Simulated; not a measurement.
# TiC: response to strain

Aim: deform TiC (equal xy, yz and zx engineering shear strains of +1 %) and compute stress, forces and field gradients with LAPW, PAW and all-electron datasets made for the crystal.

Method: DFT PBEsol, scalar-relativistic.

**1. The structure to begin with**

Symmetry: Fm-3m, No. 225, cubic system. Conventional cell: a = 4.328 Å, b = 4.328 Å, c = 4.328 Å, α = 90.00°, β = 90.00°, γ = 90.00°. Around Ti (site symmetry m-3m) lie 6 C at 2.16 Å. Around C (site symmetry m-3m) lie 6 Ti at 2.16 Å.

Structure file:

```cif
data_structure
_symmetry_space_group_name_H-M 'Fm-3m'
_symmetry_Int_Tables_number 225
_cell_length_a 4.3280
_cell_length_b 4.3280
_cell_length_c 4.3280
_cell_angle_alpha 90.000
_cell_angle_beta 90.000
_cell_angle_gamma 90.000
_cell_volume 81.07
loop_
_atom_site_label
_atom_site_type_symbol
_atom_site_symmetry_multiplicity
_atom_site_Wyckoff_symbol
_atom_site_fract_x
_atom_site_fract_y
_atom_site_fract_z
_atom_site_occupancy
Ti1 Ti 4 a 0.00000 0.00000 0.00000 1
C1 C 4 b 0.50000 0.00000 0.00000 1
```

The file gives the conventional cell by its symmetry; the runs use the cell typed in the input.

Atoms are numbered in the order of the input: Ti1, C2.

**2. The deformed structure**

Space group Fm-3m before, R-3m after.

**3. All-electron LAPW**

input.yaml

```yaml
crystal:
  lattice:
    - [0.02164, 2.17482, 2.17482]
    - [2.17482, 0.02164, 2.17482]
    - [2.17482, 2.17482, 0.02164]
  atoms:
    - { symbol: Ti, position: [0.0, 0.0, 0.0] }
    - { symbol: C, position: [0.5, 0.5, 0.5] }
kpoints:
  mp_grid: { grid: [14, 14, 14] }
  band_path:
    path:
      - [0.0, 0.0, 0.0]
      - [0.5, 0.5, 0.5]
      - [0.247543133, 0.5, 0.752456867]
      - [-0.247543133, 0.247543133, 0.5]
      - [0.0, 0.0, 0.5]
      - [0.0, 0.0, 0.0]
      - [-0.3737715665, 0.0, 0.3737715665]
      - [0.0, 0.3737715665, 0.6262284335]
      - [0.0, 0.5, 0.5]
    npoints: 5
scf:
  occupations: { method: fermi_dirac, width: 0.03 }
hamiltonian:
  xc: pbesol
  pseudopotentials: { kind: all_electron, lapw: { basis_error: 0.00025 } }
output:
  forces: true
  stress: true
  eigenvalues: true
```

Run with:

```bash
$ dft run input.yaml --threads 1 --pin off --max-ram 3072MiB --backend cpu --events-out ev --progress --plain --runs-dir out
```

What it wrote, shortened:

```text
LAPW: plane waves up to 9.775 Å⁻¹, error target 2.5e-4 eV per atom; small_component_spin mean_spin; C in spheres of 0.946 Å, 6 of its electrons in bands, Dirac shells []; Ti in spheres of 1.218 Å, 18 of its electrons in bands, Dirac shells []
[...]
Pseudopotentials: kind: all_electron
Pseudopotential: Ti, LAPW, valence charge 18, Koelling and Harmon's equation, gaussian nucleus
Pseudopotential: C, LAPW, valence charge 6, Koelling and Harmon's equation, gaussian nucleus
Functional definition: PBEsol
[...]
Crystal: 2 atoms, lattice volume = 20.266 Å³
Basis set: ecut = 364.01907893285824 eV, 331 PW (Γ), exchange–correlation at level 2
Bands: 16, of which v1, the nominal top of the filled ones, is band 12 counted from 1 (11 counted from 0)
Symmetry: 12 space group operations
Space group: R-3m (ITA 166), of the structure as read, at distance tolerance 2.7e-5 Å
k-points: 288 of 2744
[...]
SCF iter   1: F=—  HF=-24244.225474 eV  |F-HF|=—  |Δ(HF+E_count)|=         —  Δρ=1.54e-1  dr2=5.93e0  ethr=2.47e-2  ⟨swp⟩=2.0  Hψ=28811  notcnv=0
[...]
the basis was enlarged: its passes take 199.5 KiB over the memory plan, 1 of 1 planned eigensolver slots
[...]
SCF iter   9: F=-24242.013167 eV  HF=-24242.013167 eV  |F-HF|=5.82e-11  |Δ(HF+E_count)|=   2.62e-8  Δρ=3.61e-7  dr2=2.82e-11  ethr=1.51e-10  ⟨swp⟩=2.0  Hψ=13202  notcnv=0
[...]
NSCF: frozen V_eff on 41 k-points
SCF converged after 9 iterations
Free energy (F): -24242.013167 eV
[...]
E sigma→0 (E₀):  -24242.012689 eV
Entropy (-TS):   -0.000956 eV (-0.478 meV/atom)
Fermi energy:    15.055961 eV
[...]
--- Forces (eV/Å), atoms counted from 1 ---
  atom   1  Ti    -0.00000000     0.00000000     0.00000000
  atom   2  C     -0.00000000     0.00000000     0.00000000
[...]
--- Stress (GPa, compression-positive) ---
       -6.180832      -1.711752      -1.711752
       -1.711752      -6.180832      -1.711752
       -1.711752      -1.711752      -6.180832
  P = ⅓ Tr σ = -6.1808 GPa (-61.808 kbar)
--- Band table (eV; the first three rows and the last of 288) ---
  k-point 0: bands = ["-422.6888", "-422.6888", "-422.6888", "-248.2848", "-41.2165", "-17.3626", "-17.3502", "-17.3502", "2.6797", "15.6402", "15.7829", "15.7829", "16.6851", "16.8113", "16.8113", "16.8138"]
[...]
```

Wall time 53 s (1 thread of Arm Neoverse V2, shared host); peak memory 0.73 GiB.

Read from it: pressure -6.18 GPa; no gap.

**4. Frozen-core PAW**

input.yaml

```yaml
crystal:
  lattice:
    - [0.02164, 2.17482, 2.17482]
    - [2.17482, 0.02164, 2.17482]
    - [2.17482, 2.17482, 0.02164]
  atoms:
    - { symbol: Ti, position: [0.0, 0.0, 0.0] }
    - { symbol: C, position: [0.5, 0.5, 0.5] }
kpoints:
  mp_grid: { grid: [14, 14, 14] }
scf:
  occupations: { method: fermi_dirac, width: 0.03 }
hamiltonian:
  xc: pbesol
  pseudopotentials: { kind: paw }
output:
  forces: true
  stress: true
  eigenvalues: true
  efg: { contact_densities: true }
  write_density: true
  write_potential: true
  elf: true
  volumetric_format: npy
```

Run with:

```bash
$ dft run input.yaml --threads 1 --pin off --max-ram 3072MiB --backend cpu --events-out ev --progress --plain --runs-dir out
```

What it wrote, shortened:

```text
[...]
Pseudopotentials: kind: paw
Pseudopotential: Ti, paw, valence charge 12, recommended cutoff 420 eV (normal)
Pseudopotential: C, paw, valence charge 4, recommended cutoff 420 eV (normal)
[... 1 set-up line as earlier in the session ...]
[...]
Crystal: 2 atoms, lattice volume = 20.266 Å³
Basis set: ecut = 420 eV, 399 PW (Γ), exchange–correlation on 48×48×48 points (8 copies of the dense FFT grid, shifted against one another)
Bands: 12, of which v1, the nominal top of the filled ones, is band 8 counted from 1 (7 counted from 0)
[... 2 set-up lines as earlier in the session ...]
k-points: 288 of 2744
[...]
SCF iter   1: F=—  HF=-2722.412811 eV  |F-HF|=—  |Δ(HF+E_count)|=         —  Δρ=1.04e-2  dr2=2.47e-2  ethr=1.77e-3  ⟨swp⟩=4.3  Hψ=16468  notcnv=0
[...]
Fermi energy:    14.613555 eV
[...]
--- Forces (eV/Å), atoms counted from 1 ---
  atom   1  Ti    -0.00000000    -0.00000000    -0.00000000
  atom   2  C      0.00000000     0.00000000     0.00000000
[...]
--- Stress (GPa, compression-positive) ---
       -6.150057      -1.710265      -1.710265
       -1.710265      -6.150057      -1.710265
       -1.710265      -1.710265      -6.150057
  P = ⅓ Tr σ = -6.1501 GPa (-61.501 kbar)
--- PAW observables at the nuclei: V_zz in 10²¹ V/m², potentials from the cell's mean, atoms counted from 1 ---
  atom   1  Ti V_zz =    -0.035262   η = 0.0000   by run symmetry: allowed
            electrostatic potential = -2532.858105 V   contact ρ = 56639.910314 e/Å³
  atom   2  C  V_zz =    -0.078421   η = 0.0000   by run symmetry: allowed
            electrostatic potential = -421.912088 V   contact ρ = 862.793218 e/Å³
--- Band table (eV; the first three rows and the last of 288) ---
  k-point 0: bands = ["-41.6582", "-17.8026", "-17.7901", "-17.7901", "2.2364", "15.1982", "15.3409", "15.3409", "16.2421", "16.3713", "16.3715", "16.3715"]
[...]
```

Run time: 6.4 s. Hardware: 1 thread of Arm Neoverse V2, shared host; peak memory 0.38 GiB.

Read from it: pressure -6.15 GPa; no gap; Vzz Ti1 -0.04 (η = 0.00), C2 -0.08 (η = 0.00) (10²¹ V/m²).

The fields are shown in the conventional cell of this run's space group, carried over from its grid by interpolation.

Density in a lattice plane of the grid's cell (edges 3.05 and 7.57 Å, at 0.000 of the third edge), which holds Ti and C.

Values in e/Å³, 12 rows by 6 columns:
```
 3.12  1.16  0.34  0.35  0.34  1.16
 0.18  0.23  0.41  0.57  0.41  0.23
 0.13  0.17  0.33  0.51  0.33  0.17
 0.24  0.23  0.34  0.61  0.34  0.23
 1.08  0.71  0.34  0.26  0.34  0.71
 1.65  1.35  0.42  0.21  0.42  1.35
 1.08  0.71  0.34  0.26  0.34  0.71
 0.24  0.23  0.34  0.61  0.34  0.23
 0.13  0.17  0.33  0.51  0.33  0.17
 0.18  0.23  0.41  0.57  0.41  0.23
 3.12  1.16  0.34  0.35  0.34  1.16
10.11  5.18  0.37  0.21  0.37  5.18
```
Columns run along the first of these edges and rows up along the second, over one cell in 6 and 12 even steps from the bottom left corner. Atoms in the plane (fractional): Ti at (0.00, 0.00), C at (0.00, 0.50).

ELF in the same plane.

Values, 12 rows by 6 columns:
```
0.55 0.36 0.28 0.61 0.28 0.36
0.09 0.25 0.65 0.75 0.65 0.25
0.18 0.21 0.26 0.28 0.26 0.21
0.46 0.24 0.10 0.21 0.10 0.24
0.77 0.76 0.28 0.08 0.28 0.76
0.01 0.66 0.65 0.23 0.65 0.66
0.77 0.76 0.28 0.08 0.28 0.76
0.46 0.24 0.10 0.21 0.10 0.24
0.18 0.21 0.26 0.28 0.26 0.21
0.09 0.25 0.65 0.75 0.65 0.25
0.55 0.36 0.28 0.61 0.28 0.36
0.00 0.58 0.12 0.22 0.12 0.58
```
Columns run along the first of these edges and rows up along the second, over one cell in 6 and 12 even steps from the bottom left corner. Atoms in the plane (fractional): Ti at (0.00, 0.00), C at (0.00, 0.50).

Both are smooth fields of the valence electrons: close to the nuclei they are not physical.

Outside the cores ELF peaks at 0.80 in the shell around C, 0.8 Å from C.

**5. Datasets made for this crystal**

input.yaml: that of step 4 with these lines changed.

```diff
@@ -14,3 +14,3 @@
   xc: pbesol
-  pseudopotentials: { kind: paw }
+  pseudopotentials: { kind: all_electron, datasets: crystal }
 output:
@@ -20,5 +20 @@
   efg: { contact_densities: true }
-  write_density: true
-  write_potential: true
-  elf: true
-  volumetric_format: npy
```

Run with:

```bash
$ dft run input.yaml --threads 1 --pin off --max-ram 3072MiB --backend cpu --events-out ev --progress --plain --runs-dir out
```

What it wrote, shortened:

```text
[...]
[... 1 set-up line as earlier in the session ...]
Pseudopotential: Ti, paw, valence charge 12, recommended cutoff 340 eV (normal), Koelling and Harmon's equation, gaussian nucleus
Pseudopotential: C, paw, valence charge 4, recommended cutoff 340 eV (normal), Koelling and Harmon's equation, gaussian nucleus
[... 1 set-up line as earlier in the session ...]
[...]
Crystal: 2 atoms, lattice volume = 20.266 Å³
Basis set: ecut = 340 eV, 289 PW (Γ), exchange–correlation on 40×40×40 points (8 copies of the dense FFT grid, shifted against one another)
Bands: 12, of which v1, the nominal top of the filled ones, is band 8 counted from 1 (7 counted from 0)
[... 2 set-up lines as earlier in the session ...]
k-points: 288 of 2744
[...]
--- Forces (eV/Å), atoms counted from 1 ---
  atom   1  Ti     0.00000000    -0.00000000     0.00000000
  atom   2  C      0.00000000    -0.00000000    -0.00000000
[...]
--- Stress (GPa, compression-positive) ---
       -6.179918      -1.711819      -1.711819
       -1.711819      -6.179918      -1.711819
       -1.711819      -1.711819      -6.179918
  P = ⅓ Tr σ = -6.1799 GPa (-61.799 kbar)
--- PAW observables at the nuclei: V_zz in 10²¹ V/m², potentials from the cell's mean, atoms counted from 1 ---
  atom   1  Ti V_zz =    -0.031898   η = 0.0000   by run symmetry: allowed
            electrostatic potential = -2531.336928 V   contact ρ = 56686.893775 e/Å³
  atom   2  C  V_zz =    -0.078536   η = 0.0000   by run symmetry: allowed
            electrostatic potential = -421.141166 V   contact ρ = 862.940257 e/Å³
--- Band table (eV; the first three rows and the last of 288) ---
  k-point 0: bands = ["-41.2164", "-17.3626", "-17.3502", "-17.3502", "2.6797", "15.6402", "15.7829", "15.7829", "16.6851", "16.8113"]
[...]
```

Wall time 23 s (1 thread of Arm Neoverse V2, shared host); peak memory 0.6 GiB.

In short: pressure -6.18 GPa; no gap; Vzz Ti1 -0.03 (η = 0.00), C2 -0.08 (η = 0.00) (10²¹ V/m²).

**6. Side by side**

Stress (GPa, compression positive):

```
          method     xx     yy     zz     yz     xz     xy
            LAPW  -6.18  -6.18  -6.18  -1.71  -1.71  -1.71
             PAW  -6.15  -6.15  -6.15  -1.71  -1.71  -1.71
crystal datasets  -6.18  -6.18  -6.18  -1.71  -1.71  -1.71
```

| method | pressure (GPa) | Vzz Ti1 (10²¹ V/m²) | Vzz C2 (10²¹ V/m²) | SCF cycles, all passes |
| --- | --- | --- | --- | --- |
| LAPW | -6.18 | – | – | 9 |
| PAW | -6.15 | -0.04 | -0.08 | 6 |
| crystal datasets | -6.18 | -0.03 | -0.08 | 10 |

**7. What came out**

```
                                 quantity                                              value
                                 pressure  LAPW -6.18, PAW -6.15, crystal datasets -6.18 GPa
largest shear or deviatoric stress (LAPW)                                           1.71 GPa
```

In words: The largest part of the stress beyond the pressure is 1.71 GPa in size; the atoms are carried along and not relaxed. No run of the undeformed cell stands beside it, so the pressure holds what the given cell had before the change. PAW: stress within 0.03 GPa of LAPW. Crystal datasets: stress within 0.01 GPa of LAPW.
